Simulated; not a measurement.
# CdH6: one candidate of a structure search, part 3 of 4

Aim: relax a trial structure of CdH6 and see where it ends.

DFT PBE, scalar-relativistic, plane waves, PAW.

**4. Full relaxation**

The end of the coarse run is made exact in the group found at a tolerance of 0.06 Å and reduced to its primitive cell.

The input, input.yaml:

```yaml
crystal:
  lattice:
    - [5.2850016273, 0.0, 0.0]
    - [0.0, 5.2850016273, 0.0]
    - [0.0, 0.0, 5.2850016273]
  atoms:
    - { symbol: Cd, position: [0.0, 0.0, 0.0] }
    - { symbol: H, position: [0.9289947886, 0.5, 0.5] }
    - { symbol: H, position: [0.0710052114, 0.5, 0.5] }
    - { symbol: H, position: [0.5, 0.5, 0.9289947886] }
    - { symbol: H, position: [0.5, 0.5, 0.0710052114] }
    - { symbol: H, position: [0.5, 0.0710052114, 0.5] }
    - { symbol: H, position: [0.5, 0.9289947886, 0.5] }
basis:
  ecutwfc: 420
kpoints:
  mp_grid: { grid: [4, 4, 4] }
hamiltonian:
  xc: pbe
scf:
  occupations: { method: gaussian, width: 0.02 }
output:
  forces: true
  stress: true
  eigenvalues: true
relax:
  adjacent_minimum: "off"
  f_tol: 0.01
  max_steps: 80
  cell: { stress_tol: 0.05 }
```

The run is started by

```bash
> dft run input.yaml --threads 1 --pin off --max-ram 2560MiB --backend cpu --events-out ev --progress --plain --runs-dir out
```

Log:

```text
Warning: RAYON_NUM_THREADS=1 ignored (pool sized by the plan → 1); use --threads N
Engine: dft, x86_64-unknown-linux-gnu
Pseudopotentials: kind: paw
Pseudopotential: Cd, paw, valence charge 20, recommended cutoff 420 eV (normal), Cd.paw
Pseudopotential: H, paw, valence charge 1, recommended cutoff 420 eV (normal), H.paw
Functional definition: PBE
  parameter kappa = 0.804
  parameter beta = 0.06672455060314922
  exchange = pbe_x(kappa = kappa, mu = beta*pi^2/3)
  correlation = pbe_c(beta = beta)
Crystal: 7 atoms, lattice volume = 147.617 Å³
Basis set: ecut = 420 eV, 2897 PW (Γ), exchange–correlation on 72×72×72 points (8 copies of the dense FFT grid, shifted against one another)
Bands: 20, of which v1, the nominal top of the filled ones, is band 13 counted from 1 (12 counted from 0)
Symmetry: 48 space group operations
Space group: Pm-3m (ITA 221), of the structure as read, at distance tolerance 5.3e-5 Å
k-points: 10 of 64
Non-local potential: Cd, projectors of the file, l = 0: 3, l = 1: 2, l = 2: 2, l = 3: 1
Non-local potential: H, projectors of the file, l = 0: 2, l = 1: 1
PAW form: soft (Blöchl's): semilocal exchange-correlation on the pseudo side does not see the compensation charge
PAW one-centre angular grid: Cd, 590 points (default); XC on 64 Gauss nodes
PAW one-centre angular grid: H, 110 points (default); XC on 64 Gauss nodes
Initial density: superposition of atomic densities (neutral atoms: chi_scale 0, normalization atom), corrected by the library's trained network
Initial wavefunctions: pseudopotential atomic-orbital guess
Functional: x = pbe(κ = 0.804, μ = 0.2195149727645171), c = pbe(β = 0.06672455060314922)
SCF iter   1: F=—  HF=-8348.964663 eV  |F-HF|=—  |Δ(HF+E_count)|=         —  Δρ=3.42e-3  dr2=6.52e-2  ethr=1.77e-3  ⟨swp⟩=5.6  Hψ=1018  notcnv=0
preconditioner: auto → Resta (q_TF=auto, 2.043 Å⁻¹)  ε∞=2.3  [insulator: Δε(μ)=3.510 eV  Ē_g=11.406 eV  σ=0.020 eV  W_gap=1.00  n_scr=18 (ndim 8)  ℏωp=13.0 eV  f_vac=0.245  D(μ)=0.00/eV (n_scr^D=0)  ε∞_Penn≈2.3]
SCF iter   2: F=—  HF=-8348.940424 eV  |F-HF|=—  |Δ(HF+E_count)|=   2.42e-2  Δρ=1.90e-3  dr2=2.15e-2  ethr=2.51e-4  ⟨swp⟩=2.2  Hψ=326  notcnv=0  defer=21
SCF iter   3: F=—  HF=-8348.930395 eV  |F-HF|=—  |Δ(HF+E_count)|=   1.00e-2  Δρ=9.38e-4  dr2=1.45e-3  ethr=8.27e-5  ⟨swp⟩=3.3  Hψ=319  notcnv=0  defer=21
SCF iter   4: F=—  HF=-8348.930208 eV  |F-HF|=—  |Δ(HF+E_count)|=   1.86e-4  Δρ=3.35e-4  dr2=2.30e-4  ethr=5.57e-6  ⟨swp⟩=2.0  Hψ=419  notcnv=0  defer=21
SCF iter   5: F=—  HF=-8348.930255 eV  |F-HF|=—  |Δ(HF+E_count)|=   4.70e-5  Δρ=6.21e-5  dr2=9.70e-6  ethr=8.83e-7  ⟨swp⟩=2.1  Hψ=307  notcnv=0  defer=21
SCF iter   6: F=—  HF=-8348.930278 eV  |F-HF|=—  |Δ(HF+E_count)|=   2.26e-5  Δρ=1.22e-5  dr2=4.11e-7  ethr=3.73e-8  ⟨swp⟩=2.9  Hψ=306  notcnv=0  defer=21
SCF iter   7: F=-8348.930278 eV  HF=-8348.930278 eV  |F-HF|=1.27e-8  |Δ(HF+E_count)|=   3.57e-7  Δρ=1.33e-6  dr2=5.22e-9  ethr=3.85e-10  ⟨swp⟩=9.2  Hψ=875  notcnv=0
SCF 1 converged in 7 iterations: F = -8348.930278 eV  dr2 = 5.22e-9
relax step   1: F+E_penalty+E_count = -8348.93027836 eV  Δ(F+E_penalty+E_count) = +0.000e0 eV  max|allowed force component| = 2.366e-2 eV/Å  Δτ_max = 0.0000 Å  P = +0.350 GPa  Ω = 147.617 Å³  (7 SCF iters, dr2 threshold 1.00e-7 eV, accepted)
Crystal: 7 atoms, lattice volume = 151.463 Å³
Basis set: ecut = 420 eV, 2945 PW (Γ), exchange–correlation on 72×72×72 points (8 copies of the dense FFT grid, shifted against one another)
Initial density: handed on by an earlier stage of this run
Initial wavefunctions: those handed on with the density
iter 1 solved again at ethr=8.57e-6 eV; its pass at ethr=3.10e-3 eV (dr2=2.23e-3 eV) is discarded
SCF iter   1: F=—  HF=-8348.936812 eV  |F-HF|=—  |Δ(HF+E_count)|=         —  Δρ=1.10e-3  dr2=2.23e-3  ethr=8.57e-6  ⟨swp⟩=1.5  Hψ=1164  notcnv=0
preconditioner: auto → Resta (q_TF=auto, 2.034 Å⁻¹)  ε∞=2.3  [insulator: Δε(μ)=3.382 eV  Ē_g=11.180 eV  σ=0.020 eV  W_gap=1.00  n_scr=18 (ndim 8)  ℏωp=12.8 eV  f_vac=0.277  D(μ)=0.00/eV (n_scr^D=0)  ε∞_Penn≈2.3]
SCF iter   2: F=—  HF=-8348.936158 eV  |F-HF|=—  |Δ(HF+E_count)|=   6.55e-4  Δρ=5.27e-4  dr2=5.89e-4  ethr=8.57e-6  ⟨swp⟩=1.0  Hψ=200  notcnv=0
SCF iter   3: F=—  HF=-8348.936018 eV  |F-HF|=—  |Δ(HF+E_count)|=   1.40e-4  Δρ=1.23e-4  dr2=1.30e-5  ethr=2.27e-6  ⟨swp⟩=2.0  Hψ=284  notcnv=0
SCF iter   4: F=—  HF=-8348.936031 eV  |F-HF|=—  |Δ(HF+E_count)|=   1.29e-5  Δρ=5.54e-5  dr2=3.88e-6  ethr=4.99e-8  ⟨swp⟩=2.1  Hψ=293  notcnv=0
SCF iter   5: F=—  HF=-8348.936030 eV  |F-HF|=—  |Δ(HF+E_count)|=   8.17e-7  Δρ=1.85e-5  dr2=3.45e-7  ethr=1.49e-8  ⟨swp⟩=2.0  Hψ=320  notcnv=0
SCF iter   6: F=-8348.936030 eV  HF=-8348.936030 eV  |F-HF|=1.08e-8  |Δ(HF+E_count)|=   6.34e-8  Δρ=3.23e-6  dr2=2.40e-8  ethr=1.18e-9  ⟨swp⟩=5.1  Hψ=759  notcnv=0
SCF 2 converged in 6 iterations: F = -8348.936030 eV  dr2 = 2.40e-8
relax step   2: F+E_penalty+E_count = -8348.93603031 eV  Δ(F+E_penalty+E_count) = -5.752e-3 eV  max|allowed force component| = 3.115e-3 eV/Å  Δτ_max = 0.0036 Å  P = +0.317 GPa  Ω = 151.463 Å³  energy of the carried Pulay correction = -2.460e-3 eV  (6 SCF iters, dr2 threshold 3.06e-7 eV, accepted)
Crystal: 7 atoms, lattice volume = 174.507 Å³
Basis set: ecut = 420 eV, 3407 PW (Γ), exchange–correlation on 72×72×72 points (8 copies of the dense FFT grid, shifted against one another)
iter 1 solved again at ethr=3.08e-4 eV; its pass at ethr=3.10e-3 eV (dr2=8.00e-2 eV) is discarded
SCF iter   1: F=—  HF=-8348.974860 eV  |F-HF|=—  |Δ(HF+E_count)|=         —  Δρ=6.05e-3  dr2=7.98e-2  ethr=3.08e-4  ⟨swp⟩=1.0  Hψ=1239  notcnv=0
preconditioner: auto → Resta (q_TF=auto, 1.986 Å⁻¹)  ε∞=2.2  [insulator: Δε(μ)=3.602 eV  Ē_g=10.997 eV  σ=0.020 eV  W_gap=1.00  n_scr=26 (ndim 8)  ℏωp=11.9 eV  f_vac=0.384  D(μ)=0.00/eV (n_scr^D=0)  ε∞_Penn≈2.2  vacuum switching on, ρ_ref=8.8e-3 e/Å³]
SCF iter   2: F=—  HF=-8348.954059 eV  |F-HF|=—  |Δ(HF+E_count)|=   2.08e-2  Δρ=2.75e-3  dr2=1.91e-2  ethr=3.07e-4  ⟨swp⟩=2.0  Hψ=291  notcnv=0
SCF iter   3: F=—  HF=-8348.947956 eV  |F-HF|=—  |Δ(HF+E_count)|=   6.10e-3  Δρ=6.27e-4  dr2=3.45e-4  ethr=7.33e-5  ⟨swp⟩=2.1  Hψ=368  notcnv=0  defer=23
SCF iter   4: F=—  HF=-8348.948022 eV  |F-HF|=—  |Δ(HF+E_count)|=   6.61e-5  Δρ=2.39e-4  dr2=7.00e-5  ethr=1.33e-6  ⟨swp⟩=2.0  Hψ=332  notcnv=0  defer=23
SCF iter   5: F=—  HF=-8348.948125 eV  |F-HF|=—  |Δ(HF+E_count)|=   1.03e-4  Δρ=3.90e-5  dr2=2.64e-6  ethr=2.69e-7  ⟨swp⟩=2.0  Hψ=267  notcnv=0  defer=23
SCF iter   6: F=-8348.948125 eV  HF=-8348.948125 eV  |F-HF|=1.97e-9  |Δ(HF+E_count)|=   9.38e-8  Δρ=5.24e-6  dr2=5.00e-8  ethr=9.64e-10  ⟨swp⟩=8.4  Hψ=913  notcnv=0
SCF 3 converged in 6 iterations: F = -8348.948125 eV  dr2 = 5.00e-8
relax step   3: F+E_penalty+E_count = -8348.94812461 eV  Δ(F+E_penalty+E_count) = -1.209e-2 eV  max|allowed force component| = 8.458e-2 eV/Å  Δτ_max = 0.0181 Å  P = +0.119 GPa  Ω = 174.507 Å³  energy of the carried Pulay correction = -1.598e-2 eV  (6 SCF iters, dr2 threshold 2.51e-7 eV, accepted)
[... 11 lines left out ...]
relax step   4: F+E_penalty+E_count = -8348.94626701 eV  Δ(F+E_penalty+E_count) = +1.858e-3 eV  max|allowed force component| = 3.360e-3 eV/Å  Δτ_max = 0.0031 Å  P = +0.003 GPa  Ω = 180.898 Å³  energy of the carried Pulay correction = -1.939e-2 eV  (6 SCF iters, dr2 threshold 4.47e-7 eV, accepted)
[... 12 lines left out ...]
relax step   5: F+E_penalty+E_count = -8348.97705603 eV  Δ(F+E_penalty+E_count) = -3.079e-2 eV  max|allowed force component| = 2.891e-3 eV/Å  Δτ_max = 0.0000 Å  P = +0.120 GPa  Ω = 180.898 Å³  stress off target by 1.20e-1 GPa  SCF on the basis re-selected at this cell (its energy is not comparable with the rows above)  (7 SCF iters)
[... 13 lines left out ...]
relax step   6: F+E_penalty+E_count = -8348.97693574 eV  Δ(F+E_penalty+E_count) = +1.203e-4 eV  max|allowed force component| = 4.854e-2 eV/Å  Δτ_max = 0.0089 Å  P = +0.088 GPa  Ω = 194.466 Å³  energy of the carried Pulay correction = -7.374e-3 eV  (7 SCF iters, dr2 threshold 3.61e-8 eV, accepted)
[... 11 lines left out ...]
relax step   7: F+E_penalty+E_count = -8348.97072147 eV  Δ(F+E_penalty+E_count) = +6.214e-3 eV  max|allowed force component| = 9.863e-3 eV/Å  Δτ_max = 0.0079 Å  P = +0.011 GPa  Ω = 209.586 Å³  energy of the carried Pulay correction = -1.663e-2 eV  (6 SCF iters, dr2 threshold 1.47e-7 eV, accepted)
[... 11 lines left out ...]
relax step   8: F+E_penalty+E_count = -8348.96977267 eV  Δ(F+E_penalty+E_count) = +9.488e-4 eV  max|allowed force component| = 6.853e-4 eV/Å  Δτ_max = 0.0007 Å  P = -0.000 GPa  Ω = 211.090 Å³  energy of the carried Pulay correction = -1.760e-2 eV  (7 SCF iters, accepted)
iter 1 solved again at ethr=2.33e-7 eV; its pass at ethr=3.10e-3 eV (dr2=6.05e-5 eV) is discarded
SCF iter   1: F=—  HF=-8348.977845 eV  |F-HF|=—  |Δ(HF+E_count)|=         —  Δρ=5.13e-4  dr2=4.89e-5  ethr=2.33e-7  ⟨swp⟩=2.9  Hψ=1524  notcnv=0
preconditioner: auto → Resta (q_TF=auto, 1.924 Å⁻¹)  ε∞=2.0  [insulator: Δε(μ)=3.742 eV  Ē_g=10.757 eV  σ=0.020 eV  W_gap=1.00  n_scr=26 (ndim 8)  ℏωp=10.8 eV  f_vac=0.419  D(μ)=0.00/eV (n_scr^D=0)  ε∞_Penn≈2.0]
SCF iter   2: F=—  HF=-8348.984662 eV  |F-HF|=—  |Δ(HF+E_count)|=   6.82e-3  Δρ=2.65e-4  dr2=1.35e-5  ethr=1.88e-7  ⟨swp⟩=2.9  Hψ=382  notcnv=0
SCF iter   3: F=—  HF=-8348.989058 eV  |F-HF|=—  |Δ(HF+E_count)|=   4.40e-3  Δρ=6.66e-5  dr2=1.58e-6  ethr=5.21e-8  ⟨swp⟩=2.0  Hψ=360  notcnv=0
SCF iter   4: F=—  HF=-8348.989432 eV  |F-HF|=—  |Δ(HF+E_count)|=   3.74e-4  Δρ=1.09e-5  dr2=1.41e-7  ethr=6.08e-9  ⟨swp⟩=2.0  Hψ=390  notcnv=0
SCF iter   5: F=—  HF=-8348.989433 eV  |F-HF|=—  |Δ(HF+E_count)|=   1.75e-6  Δρ=3.20e-6  dr2=1.71e-8  ethr=5.42e-10  ⟨swp⟩=2.0  Hψ=290  notcnv=0
SCF iter   6: F=—  HF=-8348.989434 eV  |F-HF|=—  |Δ(HF+E_count)|=   5.32e-7  Δρ=5.52e-7  dr2=1.36e-9  ethr=6.57e-11  ⟨swp⟩=2.0  Hψ=240  notcnv=0
SCF iter   7: F=—  HF=-8348.989434 eV  |F-HF|=—  |Δ(HF+E_count)|=   7.05e-9  Δρ=1.11e-7  dr2=8.07e-11  ethr=5.24e-12  ⟨swp⟩=2.0  Hψ=240  notcnv=0
SCF iter   8: F=-8348.989434 eV  HF=-8348.989434 eV  |F-HF|=3.64e-12  |Δ(HF+E_count)|=  1.46e-11  Δρ=3.11e-8  dr2=6.57e-12  ethr=1.00e-12  ⟨swp⟩=4.0  Hψ=510  notcnv=0
SCF 9 converged in 8 iterations: F = -8348.989434 eV  dr2 = 6.57e-12
relax step   9: F+E_penalty+E_count = -8348.98943382 eV  Δ(F+E_penalty+E_count) = -1.966e-2 eV  max|allowed force component| = 1.788e-3 eV/Å  Δτ_max = 0.0000 Å  P = +0.026 GPa  Ω = 211.090 Å³  stress off target by 2.61e-2 GPa  SCF on the basis re-selected at this cell (its energy is not comparable with the rows above)  (8 SCF iters)
basis re-selected at this cell: Δ(F+E_penalty+E_count) = -1.966e-2 eV, ΔP = +0.026 GPa vs the last step (what re-selecting the basis moved, of the pressure what is left beyond the Pulay correction that the steps carried, after the strain that the cell walked since its last selection, with what the two solves' SCF thresholds leave and, on support functions, any second-order correction that the steps lacked; it is no measure of the basis error at this ecutwfc). This SCF's stress stands 2.61e-2 GPa from its target on what of the cell is left free (relax.cell.stress_tol is 5.00e-2 GPa) and its largest allowed force component is 1.79e-3 eV/Å (relax.f_tol is 1.00e-2 eV/Å): within both
SCF converged after 8 iterations
Free energy (F): -8348.989434 eV
Harris-Foulkes:  -8348.989434 eV  (|F-HF|=3.64e-12)
Internal energy: -8348.989434 eV  (E = F + TS)
E sigma→0 (E₀):  -8348.989434 eV
Fermi energy:    -1.050283 eV
--- Per-component energies (eV) ---
  E_band       = -738.916793
  E_kinetic    = 585.770954
  E_local      = -5703.267996  (includes V_loc(G=0)·N_el)
  E_nonlocal   = 41.818473
  E_hartree    = 2584.468743
  E_xc         = -227.978709
  E_vxc        = -287.064458  (∫ρ·V_xc dr)
  E_paw        = -4086.605736  (= ΣΔE_a)
  E_vpaw       = -545.103432  (= ΣTr[D̂ρ^β])
  E_aug_tail   = -0.007624  (compensation charges beyond the density's cutoff)
  E_ewald      = -1543.187539
  E_smearing   = -0.000000  (= −TS)
  E_closure    = -0.000000  (closes the sum)
  Σ components = -8348.989434   (vs F -8348.989434, Δ=0.00e0)
--- Forces (eV/Å), atoms counted from 1 ---
  atom   1  Cd     0.00000000     0.00000000    -0.00000000
  atom   2  H      0.00178824     0.00000000     0.00000000
  atom   3  H     -0.00178824    -0.00000000    -0.00000000
  atom   4  H     -0.00000000    -0.00000000     0.00178824
  atom   5  H      0.00000000     0.00000000    -0.00178824
  atom   6  H     -0.00000000    -0.00178824    -0.00000000
  atom   7  H      0.00000000     0.00178824     0.00000000
  max |Σ_I F_I| component: 2.17e-19 eV/Å
--- Stress (GPa, compression-positive) ---
        0.026114      -0.000000      -0.000000
       -0.000000       0.026114       0.000000
       -0.000000       0.000000       0.026114
  P = ⅓ Tr σ = 0.0261 GPa (0.261 kbar)
--- Band table (eV; the first three rows and the last of 10) ---
  k-point 0: bands = ["-103.3148", "-64.3736", "-64.3736", "-64.3736", "-9.1886", "-9.1886", "-9.1841", "-9.1841", "-9.1841", "-8.2436", "-7.8864", "-7.8864", "-3.1351", "1.5050", "1.5050", "1.5050", "3.7721", "4.0330", "4.0330", "4.0330"]
  k-point 1: bands = ["-103.3148", "-64.3736", "-64.3736", "-64.3736", "-9.1878", "-9.1868", "-9.1846", "-9.1846", "-9.1841", "-8.1956", "-7.9305", "-7.8859", "-3.1435", "1.2712", "1.7098", "1.7098", "3.3012", "3.6243", "3.6243", "4.1577"]
  k-point 2: bands = ["-103.3148", "-64.3736", "-64.3736", "-64.3736", "-9.1870", "-9.1851", "-9.1851", "-9.1849", "-9.1841", "-8.1165", "-8.0055", "-7.8854", "-3.1518", "1.0900", "2.0443", "2.0443", "2.9828", "3.0620", "3.0620", "4.1658"]
  k-point 9: bands = ["-103.3148", "-64.3736", "-64.3736", "-64.3736", "-9.1893", "-9.1893", "-9.1893", "-9.1820", "-9.1820", "-7.9840", "-7.9840", "-7.9840", "-2.9320", "0.8315", "0.8315", "0.8315", "1.0649", "5.1908", "5.1908", "5.1908"]
--- Relaxed structure (7 steps of the walk, 7 accepted, 2 SCFs on fresh bases) ---
  F+E_penalty+E_count = -8348.98943382 eV   max|allowed force component| = 1.788e-3 eV/Å   (the final SCF, on the basis selected at the relaxed cell)
  cell:  # Å, volume = 211.0900 Å³
    - [5.954187907583165, 1.0111194901065033e-32, -4.17284821283901e-34]
    - [8.060881981102789e-33, 5.954187907583165, -5.1358131850326295e-34]
    - [-4.17284821283901e-34, -5.1358131850326295e-34, 5.954187907583165]
  atoms:
    - { symbol: Cd, position: [9.671215211635027e-20, 1.5532557764141104e-19, 2.0221631806145908e-19] }
    - { symbol: H, position: [0.9369926699671064, 0.5, 0.5] }
    - { symbol: H, position: [0.06300733003289335, 0.5, 0.5] }
    - { symbol: H, position: [0.5, 0.5, 0.9369926699671064] }
    - { symbol: H, position: [0.5, 0.5, 0.06300733003289335] }
    - { symbol: H, position: [0.5, 0.06300733003289335, 0.5] }
    - { symbol: H, position: [0.5, 0.9369926699671064, 0.5] }
```

Run time: 38 s. Hardware: 1 thread of Intel Xeon at 2.50GHz (Skylake/Cascade Lake), shared host; peak memory 0.42 GiB.

The steps of the relaxation:

```
step  E - E(step 1) (eV/cell)  largest force component (eV/Å)  pressure (GPa)  volume (Å³)
   1                   0.0000                          0.0237            0.35       147.62
   2                  -0.0058                          0.0031            0.32       151.46
   3                  -0.0178                          0.0846            0.12       174.51
   4                  -0.0160                          0.0034            0.00       180.90
   5                  -0.0468                          0.0029            0.12       180.90
   6                  -0.0467                          0.0485            0.09       194.47
   7                  -0.0404                          0.0099            0.01       209.59
   8                  -0.0395                          0.0007            0.00       211.09
   9                  -0.0592                          0.0018            0.03       211.09
```

Step 1 is the start. Steps 5, 9 each repeat the geometry before them on a plane-wave basis chosen anew, so the energy can jump there without any move. The walk judges its steps with a correction for the finite basis (Pulay term) that this column leaves out, so accepted steps can climb here and lower ones be refused.

|  | before | after | change |
| --- | --- | --- | --- |
| a (Å) | 5.285 | 5.954 | +12.7 % |
| b (Å) | 5.285 | 5.954 | +12.7 % |
| c (Å) | 5.285 | 5.954 | +12.7 % |
| volume (Å³/atom) | 21.09 | 30.16 | +43.0 % |
| shortest distance (Å) | 0.751 | 0.750 | 0.0 % |
| space group (0.01 Å) | Pm-3m | Pm-3m | same |

The end holds layers, chains or molecules that no bond joins, and this functional has no dispersion term, so the space between them comes out too large.

Forces and stress were held to the start's 48 operations: a distortion of lower symmetry was not tested.

**5. A further run, with the input changed**

The input, input.yaml:

```yaml
crystal:
  lattice:
    - [5.9541879076, 0.0, 0.0]
    - [0.0, 5.9541879076, 0.0]
    - [0.0, 0.0, 5.9541879076]
  atoms:
    - { symbol: Cd, position: [0.0, 0.0, 0.0] }
    - { symbol: H, position: [0.93699267, 0.5, 0.5] }
    - { symbol: H, position: [0.06300733, 0.5, 0.5] }
    - { symbol: H, position: [0.5, 0.5, 0.93699267] }
    - { symbol: H, position: [0.5, 0.5, 0.06300733] }
    - { symbol: H, position: [0.5, 0.06300733, 0.5] }
    - { symbol: H, position: [0.5, 0.93699267, 0.5] }
basis:
  ecutwfc: 420
kpoints:
  mp_grid: { grid: [4, 4, 4] }
hamiltonian:
  xc: pbe
  pseudopotentials: { kind: nc }
scf:
  occupations: { method: gaussian, width: 0.02 }
  max_iter: 60
output:
  forces: true
  eigenvalues: true
  stress: true
magnetization:
  spin_polarized: true
  spin_orbit: true
```

The run is started by

```bash
> dft run input.yaml --threads 1 --pin off --max-ram 2560MiB --backend cpu --events-out ev --progress --plain --runs-dir out
```

Log:

```text
Error: 2 input errors — fix all and re-run
  1. inconsistent input (magnetization.spin_orbit, magnetization.noncollinear): true requires noncollinear: true — spin–orbit coupling acts on 2-spinor wavefunctions; set both flags
  2. inconsistent input (magnetization.spin_orbit, hamiltonian.pseudopotentials.kind): true requires a fully-relativistic hamiltonian.pseudopotentials.kind (nc_fr or paw_fr), or kind: all_electron without datasets and paw, which then solves Dirac's equation on LAPW. paw_fr resolves this project's PAW files (source: dft) by j as it reads them
```

It took 0.05 s on 1 thread of Intel Xeon at 2.50GHz (Skylake/Cascade Lake), shared host; peak memory 0.038 GiB.

**6. Reading the log**

The program refused the input before any cycle. It says: «2 input errors — fix all and re-run 1. inconsistent input (magnetization.spin_orbit, magnetization.noncollinear): true requires noncollinear: true — spin–orbit coupling acts on 2-spinor wavefunctions; set both flags»

Look at the input: magnetization.spin_orbit is true. Spin-orbit coupling needs two-component spinors and fully relativistic potentials, and the input doesn't provide both.

Fix: delete magnetization.spin_orbit (the default then holds).

[end of part 3 of 4]
